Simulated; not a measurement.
# C2H7OSi radical: a few steps of dynamics

Aim: follow C2H7OSi radical for 20 steps at constant energy (300 K) and see how far bonds stretch and how energy moves between motion and potential.

Computed with an electronic-structure code, Gaussian basis. Level: BLYP/6-31G*.

## 1. Structure used throughout

The geometry comes from an earlier relaxation with PBE0-D4 in a triple-zeta def2 set; it is a stationary point, not always the lowest conformer.

SMILES `[CH2][SiH](C)O`, 11 atoms, charge 0, spin multiplicity 2.

Atoms are counted from 1 here; the program's logs count them from 0.

Bond lengths: C1–Si2 1.844 Å, C1–H5 1.086 Å, C1–H6 1.087 Å, Si2–C3 1.865 Å, Si2–O4 1.654 Å, Si2–H7 1.488 Å, C3–H8 1.094 Å, C3–H9 1.093 Å, C3–H10 1.092 Å, O4–H11 0.958 Å. Angles: Si2–C1–H5 123.2°, Si2–C1–H6 122.4°, H5–C1–H6 114.3°, C1–Si2–C3 109.6°, C1–Si2–O4 110.8°, C1–Si2–H7 110.5°, C3–Si2–O4 112.4°, C3–Si2–H7 109.9°, O4–Si2–H7 103.5°, Si2–C3–H8 110.5°, Si2–C3–H9 111.6°, Si2–C3–H10 110.7°, H8–C3–H9 107.8°, H8–C3–H10 108.0°, H9–C3–H10 108.2°, Si2–O4–H11 116.9°.

## 2. The run

in.yaml

```yaml
crystal:
  periodic: [false, false, false]
  atoms:
    - {symbol: C, position_ang: [-1.225541, 1.126386, 0.393531]}
    - {symbol: Si, position_ang: [-0.124217, 0.025240, -0.593754]}
    - {symbol: C, position_ang: [1.412049, -0.364518, 0.388378]}
    - {symbol: O, position_ang: [-0.930288, -1.338792, -1.069598]}
    - {symbol: H, position_ang: [-0.896667, 1.653919, 1.284581]}
    - {symbol: H, position_ang: [-2.252447, 1.334114, 0.105056]}
    - {symbol: H, position_ang: [0.246846, 0.675988, -1.878884]}
    - {symbol: H, position_ang: [1.960428, 0.552946, 0.620935]}
    - {symbol: H, position_ang: [1.170122, -0.858154, 1.333542]}
    - {symbol: H, position_ang: [2.076477, -1.020891, -0.178118]}
    - {symbol: H, position_ang: [-1.371463, -1.843236, -0.384972]}
basis:
  gaussian: {orbitals: "6-31G*"}
magnetization: {spin_polarized: true, initial_magnetization: 1}
hamiltonian: {xc: {name: BLYP}}
md: {timestep: 2 fs, n_steps: 20, ensemble: nve, temperature: 300, initial_velocities: maxwell_boltzmann, seed: 173}
```

Started as:

```bash
$ dft run in.yaml --threads 4 --pin off --events-out ev --progress --plain --max-ram 10444MiB
```

Output, shortened:

```text
Functional definition: BLYP
  name "BLYP"
  cite "Becke, Phys. Rev. A 38, 3098 (1988) doi:10.1103/PhysRevA.38.3098"
  cite "Lee, Yang & Parr, Phys. Rev. B 37, 785 (1988) doi:10.1103/PhysRevB.37.785"
[...]
987 factors; their error is unknown
[...]
mean field -12109.88209634 eV, -445.0299586675 hartree, gradient 1.3e-5 eV, S^2 0.752717; 0 other end points of the search recorded, 0 dependent functions left out
[...]
reference -12109.88238834 eV, -445.0299693983 hartree; 21, 20 occupied and 57, 58 virtual orbitals, 987 factors
md step     0: t =     0.00 fs  T =   300.0 K  F+E_penalty+E_count = -12109.88209634 eV  E_kin = 0.349002 eV  conserved = -12109.53309434 eV  (29 SCF iters)
[...]
md step     5: t =    10.00 fs  T =   172.7 K  F+E_penalty+E_count = -12109.72327316 eV  E_kin = 0.200888 eV  conserved = -12109.52238518 eV  (31 SCF iters)
[...]
md step    10: t =    20.00 fs  T =   246.2 K  F+E_penalty+E_count = -12109.81818311 eV  E_kin = 0.286399 eV  conserved = -12109.53178419 eV  (30 SCF iters)
[...]
md step    15: t =    30.00 fs  T =   133.5 K  F+E_penalty+E_count = -12109.67628015 eV  E_kin = 0.155353 eV  conserved = -12109.52092746 eV  (31 SCF iters)
[...]
md step    19: t =    38.00 fs  T =   169.5 K  F+E_penalty+E_count = -12109.71246594 eV  E_kin = 0.197181 eV  conserved = -12109.51528462 eV  (31 SCF iters)
[...]
md step    20: t =    40.00 fs  T =   145.6 K  F+E_penalty+E_count = -12109.69097678 eV  E_kin = 0.169387 eV  conserved = -12109.52159026 eV  (30 SCF iters)
Total energy: -12109.69127144 eV, -445.0229459817 hartree
Atom 0 at    -1.203742     1.207185     0.385544 Å, force    -0.228292    -0.520470    -0.206744 eV/Å
Atom 1 at    -0.136164    -0.024819    -0.601363 Å, force     1.030812     2.374033     0.298820 eV/Å
Atom 2 at     1.480042    -0.330251     0.426618 Å, force     0.171932     0.166382     0.632217 eV/Å
Atom 3 at    -0.991427    -1.349250    -1.089957 Å, force    -0.635977    -1.278349     0.103168 eV/Å
Atom 4 at    -0.913207     1.868639     1.212404 Å, force     0.333211    -0.111428    -0.087113 eV/Å
Atom 5 at    -2.286017     1.273624     0.201620 Å, force     0.001379    -0.013510    -0.124708 eV/Å
Atom 6 at     0.268149     0.670187    -1.940425 Å, force    -0.297223    -0.557502     0.700925 eV/Å
Atom 7 at     1.690748     0.439398     1.234689 Å, force    -0.626974    -0.468388    -0.610787 eV/Å
Atom 8 at     1.375192    -1.310622     0.961233 Å, force     0.380960     0.356701    -0.313306 eV/Å
Atom 9 at     2.415742    -0.297220    -0.178772 Å, force    -0.449089    -0.465180    -0.024736 eV/Å
Atom 10 at    -1.383972    -1.959665    -0.413950 Å, force     0.319261     0.517711    -0.367737 eV/Å
Dipole moment:    -0.056626    -0.139409     0.412661 e Å
```

Wall time 27 s (4 threads of Arm Neoverse V1, shared host).

## 3. The trajectory

Step by step, with energies from the first frame:

```
time (fs)  T (K)  potential (meV)  conserved (meV)  Si2–O4 (Å)
      0.0    300              0.0             0.00       1.654
      2.0    236             90.3            15.93       1.644
      4.0    189            136.5             7.61       1.638
      6.0    132            213.8            18.32       1.638
      8.0    136            202.0            11.59       1.646
     10.0    173            158.8            10.71       1.660
     12.0    207            122.4            14.53       1.677
     14.0    245             70.6             6.82       1.697
     16.0    235             83.4             7.76       1.719
     18.0    210            127.4            23.14       1.738
     20.0    246             63.9             1.31       1.752
     22.0    210            121.5            17.17       1.761
     24.0    180            145.7             6.62       1.766
     26.0    124            224.2            19.61       1.765
     28.0    109            236.3            13.63       1.756
     30.0    134            205.8            12.17       1.742
     32.0    163            170.9            11.64       1.726
     34.0    198            134.9            15.79       1.707
     36.0    230             79.1            -2.23       1.686
     38.0    169            169.6            17.81       1.666
     40.0    146            191.1            11.50       1.651
```

Positions (Å) and forces (eV/Å) at 40.0 fs:

```xyz
11

C    -1.204    1.207    0.386   -0.228   -0.520   -0.207
Si   -0.136   -0.025   -0.601    1.031    2.374    0.299
C     1.480   -0.330    0.427    0.172    0.166    0.632
O    -0.991   -1.349   -1.090   -0.636   -1.278    0.103
H    -0.913    1.869    1.212    0.333   -0.111   -0.087
H    -2.286    1.274    0.202    0.001   -0.014   -0.125
H     0.268    0.670   -1.940   -0.297   -0.558    0.701
H     1.691    0.439    1.235   -0.627   -0.468   -0.611
H     1.375   -1.311    0.961    0.381    0.357   -0.313
H     2.416   -0.297   -0.179   -0.449   -0.465   -0.025
H    -1.384   -1.960   -0.414    0.319    0.518   -0.368
```

## 4. Summary of results

| quantity | value |
| --- | --- |
| length | 20 steps of 2.0 fs |
| temperature, first and last frame | 300, 146 K |
| temperature, second half | mean 174 K, from 109 to 246 K |
| swing of the potential | 236 meV |
| largest change of the conserved energy | 23.14 meV |
| range of Si2–O4 | 1.638 to 1.766 Å |

What this shows: The conserved energy moves by 23.14 meV, 9.8 % of the potential's swing: the step is long for the fastest motion. Si2–O4 swings most, by 0.13 Å; no bond breaks. A run of 40 fs gives no averages.
